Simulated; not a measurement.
# Sn: response to strain

Aim: deform Sn (equal xx and yy strain of -2 %) and compute stress, forces and field gradients with LAPW, PAW and all-electron datasets made for the crystal.

Computed with an electronic-structure code (DFT PBEsol, scalar-relativistic, unless a step's input says otherwise).

**1. The starting structure**

The structure is tetragonal, space group I4/mmm (No. 139). The conventional cell has a = 3.181 Å, b = 3.181 Å, c = 5.831 Å, α = 90.00°, β = 90.00°, γ = 90.00°. Sn (site symmetry 4/mmm) is surrounded by 4 Sn at 3.18 Å.

Coordinates:

```cif
data_structure
_symmetry_space_group_name_H-M 'P 1'
_symmetry_Int_Tables_number 1
_cell_length_a 3.6827
_cell_length_b 3.6827
_cell_length_c 3.6827
_cell_angle_alpha 128.816
_cell_angle_beta 128.816
_cell_angle_gamma 75.306
_cell_volume 29.51
loop_
_atom_site_label
_atom_site_type_symbol
_atom_site_fract_x
_atom_site_fract_y
_atom_site_fract_z
_atom_site_occupancy
Sn1 Sn 0.00000 0.00000 0.00000 1
```

**2. After the deformation**

Space group I4/mmm before, I4/mmm after.

**3. All-electron LAPW**

File input.yaml:

```yaml
crystal:
  lattice:
    - [-1.558935, 1.558935, 2.91565]
    - [1.558935, -1.558935, 2.91565]
    - [1.558935, 1.558935, -2.91565]
  atoms:
    - { symbol: Sn, position: [0.0, 0.0, 0.0] }
kpoints:
  mp_grid: { grid: [18, 18, 18] }
  band_path:
    path:
      - [0.0, 0.0, 0.0]
      - [0.0, 0.0, 0.5]
      - [0.25, 0.25, 0.25]
      - [0.0, 0.5, 0.0]
      - [0.0, 0.0, 0.0]
      - [0.5, 0.5, -0.5]
      - [0.3214702408, 0.6785297592, -0.3214702408]
      - [-0.3214702408, 0.3214702408, 0.3214702408]
      - [0.0, 0.0, 0.0]
    npoints: 5
scf:
  occupations: { method: fermi_dirac, width: 0.03 }
hamiltonian:
  xc: pbesol
  pseudopotentials: { kind: all_electron, lapw: { basis_error: 0.001 } }
output:
  forces: true
  stress: true
  eigenvalues: true
```

Command:

```sh
$ dft run input.yaml --threads 1 --pin off --max-ram 3072MiB --backend cpu --events-out ev --progress --plain --runs-dir out
```

Log (excerpt; [...] marks lines left out):

```text
LAPW: plane waves up to 7.167 Å⁻¹, error target 1.0e-3 eV per atom; small_component_spin mean_spin; Sn in spheres of 1.559 Å, 22 of its electrons in bands, Dirac shells []
[...]
Pseudopotentials: kind: all_electron
Pseudopotential: Sn, LAPW, valence charge 22, Koelling and Harmon's equation, gaussian nucleus
Functional definition: PBEsol
[...]
Crystal: 1 atoms, lattice volume = 28.343 Å³
Basis set: ecut = 195.7067647885022 eV, 187 PW (Γ), FFT grids on a1+a3, a2+a3, a3, exchange–correlation at level 2
Bands: 15, of which v1, the nominal top of the filled ones, is band 11 counted from 1 (10 counted from 0)
Symmetry: 16 space group operations
Space group: I4/mmm (ITA 139), of the structure as read, at distance tolerance 3.0e-5 Å
k-points: 480 of 5832
[...]
SCF iter   1: F=—  HF=-168014.962214 eV  |F-HF|=—  |Δ(HF+E_count)|=         —  Δρ=8.01e-3  dr2=1.64e-2  ethr=7.41e-5  ⟨swp⟩=3.1  Hψ=50642  notcnv=0
[...]
SCF iter   7: F=-168014.944578 eV  HF=-168014.944578 eV  |F-HF|=2.91e-10  |Δ(HF+E_count)|=   3.64e-8  Δρ=1.51e-5  dr2=1.00e-7  ethr=7.14e-9  ⟨swp⟩=2.0  Hψ=20681  notcnv=0
[...]
NSCF: frozen V_eff on 41 k-points
SCF converged after 7 iterations
Free energy (F): -168014.944578 eV
[...]
E sigma→0 (E₀):  -168014.943726 eV
Entropy (-TS):   -0.001704 eV (-1.704 meV/atom)
Fermi energy:    12.933810 eV
[...]
--- Forces (eV/Å), atoms counted from 1 ---
  atom   1  Sn    -0.00000000     0.00000000     0.00000000
[...]
--- Stress (GPa, compression-positive) ---
       -1.180966       0.000000       0.000000
        0.000000      -1.180966       0.000000
        0.000000       0.000000      -4.917827
  P = ⅓ Tr σ = -2.4266 GPa (-24.266 kbar)
--- Band table (eV; the first three rows and the last of 480) ---
  k-point 0: bands = ["-116.3355", "-72.1878", "-72.1540", "-72.1540", "-8.6810", "-8.5722", "-8.4621", "-8.4621", "-8.3687", "2.0472", "18.6518", "20.5339", "20.5339", "23.2732", "24.2605"]
[...]
```

It took 32 s on 1 thread of Arm Neoverse V1, shared host; peak memory 0.53 GiB.

This run gives: pressure -2.43 GPa; no gap.

**4. PAW with frozen cores**

File input.yaml:

```yaml
crystal:
  lattice:
    - [-1.558935, 1.558935, 2.91565]
    - [1.558935, -1.558935, 2.91565]
    - [1.558935, 1.558935, -2.91565]
  atoms:
    - { symbol: Sn, position: [0.0, 0.0, 0.0] }
kpoints:
  mp_grid: { grid: [18, 18, 18] }
scf:
  occupations: { method: fermi_dirac, width: 0.03 }
hamiltonian:
  xc: pbesol
  pseudopotentials: { kind: paw }
output:
  forces: true
  stress: true
  eigenvalues: true
  efg: { contact_densities: true }
```

Command:

```sh
$ dft run input.yaml --threads 1 --pin off --max-ram 3072MiB --backend cpu --events-out ev --progress --plain --runs-dir out
```

Log (excerpt; [...] marks lines left out):

```text
Sn: output.efg is read without spin–orbit coupling, which moves field gradients at and beside such atoms by some per cent and up to a factor of two; PAW files take it under magnetization.noncollinear and magnetization.spin_orbit
[...]
Pseudopotentials: kind: paw
Pseudopotential: Sn, paw, valence charge 14, recommended cutoff 420 eV (normal)
[... 1 set-up line as earlier in the session ...]
[...]
Crystal: 1 atoms, lattice volume = 28.343 Å³
Basis set: ecut = 420 eV, 557 PW (Γ), exchange–correlation on 50×50×50 points (8 copies of the dense FFT grid, shifted against one another)
Bands: 11, of which v1, the nominal top of the filled ones, is band 7 counted from 1 (6 counted from 0)
[... 2 set-up lines as earlier in the session ...]
k-points: 480 of 5832
[...]
SCF converged after 6 iterations
Free energy (F): -5949.696880 eV
[...]
E sigma→0 (E₀):  -5949.696027 eV
Entropy (-TS):   -0.001705 eV (-1.705 meV/atom)
Fermi energy:    10.115028 eV
[...]
--- Forces (eV/Å), atoms counted from 1 ---
  atom   1  Sn     0.00000000     0.00000000     0.00000000
[...]
--- Stress (GPa, compression-positive) ---
       -1.189047       0.000000      -0.000000
        0.000000      -1.189047      -0.000000
        0.000000      -0.000000      -4.925545
  P = ⅓ Tr σ = -2.4345 GPa (-24.345 kbar)
--- PAW observables at the nuclei: V_zz in 10²¹ V/m², potentials from the cell's mean, atoms counted from 1 ---
  atom   1  Sn V_zz =    +9.472134   η = 0.0000   by run symmetry: allowed
            electrostatic potential = -8173.606248 V   contact ρ = 1234647.834625 e/Å³
--- Band table (eV; the first three rows and the last of 480) ---
  k-point 0: bands = ["-11.5008", "-11.3957", "-11.2847", "-11.2847", "-11.1886", "-0.7717", "15.8326", "17.7169", "17.7169", "20.4549", "21.4424"]
[...]
```

Run time: 9.3 s. Hardware: 1 thread of Arm Neoverse V1, shared host; peak memory 0.44 GiB.

This run gives: pressure -2.43 GPa; no gap; Vzz Sn 9.47 (η = 0.00) (10²¹ V/m²).

**5. Datasets made for this crystal**

input.yaml, as its differences from that of step 4:

```diff
@@ -13,3 +13,3 @@
   xc: pbesol
-  pseudopotentials: { kind: paw }
+  pseudopotentials: { kind: all_electron, datasets: crystal }
 output:
```

Command:

```sh
$ dft run input.yaml --threads 1 --pin off --max-ram 3072MiB --backend cpu --events-out ev --progress --plain --runs-dir out
```

Log (excerpt; [...] marks lines left out):

```text
[...]
Sn: output.efg is read without spin–orbit coupling, which moves field gradients at and beside such atoms by some per cent and up to a factor of two; PAW files take it under magnetization.noncollinear and magnetization.spin_orbit
[...]
[... 1 set-up line as earlier in the session ...]
Pseudopotential: Sn, paw, valence charge 14, recommended cutoff 240 eV (normal), Koelling and Harmon's equation, gaussian nucleus
[... 1 set-up line as earlier in the session ...]
[...]
Crystal: 1 atoms, lattice volume = 28.343 Å³
Basis set: ecut = 240 eV, 235 PW (Γ), exchange–correlation on 40×40×40 points (8 copies of the dense FFT grid, shifted against one another)
Bands: 11, of which v1, the nominal top of the filled ones, is band 7 counted from 1 (6 counted from 0)
[... 2 set-up lines as earlier in the session ...]
k-points: 480 of 5832
[...]
In the spheres:  the bands' charges fall short by 9.8e-7 e at most (sound up to 1e-3)
Fermi energy:    12.933802 eV
[...]
  The terms above E_closure are by the made datasets' own strengths, without shells solved beside the bands.
--- Forces (eV/Å), atoms counted from 1 ---
  atom   1  Sn     0.00000000     0.00000000    -0.00000000
[...]
--- Stress (GPa, compression-positive) ---
       -1.181661       0.000000       0.000000
        0.000000      -1.181661      -0.000000
        0.000000      -0.000000      -4.919882
  P = ⅓ Tr σ = -2.4277 GPa (-24.277 kbar)
--- PAW observables at the nuclei: V_zz in 10²¹ V/m², potentials from the cell's mean, atoms counted from 1 ---
  atom   1  Sn V_zz =    +9.675634   η = 0.0000   by run symmetry: allowed
            electrostatic potential = -8171.681246 V   contact ρ = 1234547.854258 e/Å³
--- Band table (eV; the first three rows and the last of 480) ---
  k-point 0: bands = ["-8.6816", "-8.5716", "-8.4618", "-8.4618", "-8.3693", "2.0472", "18.6520", "20.5338", "20.5338", "23.2731"]
[...]
```

Wall time 22 s (1 thread of Arm Neoverse V1, shared host); peak memory 0.54 GiB.

Result: pressure -2.43 GPa; no gap; Vzz Sn 9.68 (η = 0.00) (10²¹ V/m²).

**6. Side by side**

Stress (GPa, compression positive):

| method | xx | yy | zz | yz | xz | xy |
| --- | --- | --- | --- | --- | --- | --- |
| LAPW | -1.18 | -1.18 | -4.92 | 0.00 | 0.00 | 0.00 |
| PAW | -1.19 | -1.19 | -4.93 | 0.00 | 0.00 | 0.00 |
| crystal datasets | -1.18 | -1.18 | -4.92 | 0.00 | 0.00 | 0.00 |

| method | pressure (GPa) | Vzz Sn (10²¹ V/m²) | SCF cycles, all passes |
| --- | --- | --- | --- |
| LAPW | -2.43 | – | 7 |
| PAW | -2.43 | 9.47 | 6 |
| crystal datasets | -2.43 | 9.68 | 8 |

**7. Summary of results**

```
                                 quantity                                              value
                                 pressure  LAPW -2.43, PAW -2.43, crystal datasets -2.43 GPa
largest shear or deviatoric stress (LAPW)                                           2.49 GPa
```

What this shows: The largest part of the stress beyond the pressure is 2.49 GPa in size, in the zz component. No run of the undeformed cell stands beside it, so the pressure holds what the given cell had before the change. PAW: stress within 0.01 GPa of LAPW. Crystal datasets: stress within 0.01 GPa of LAPW.
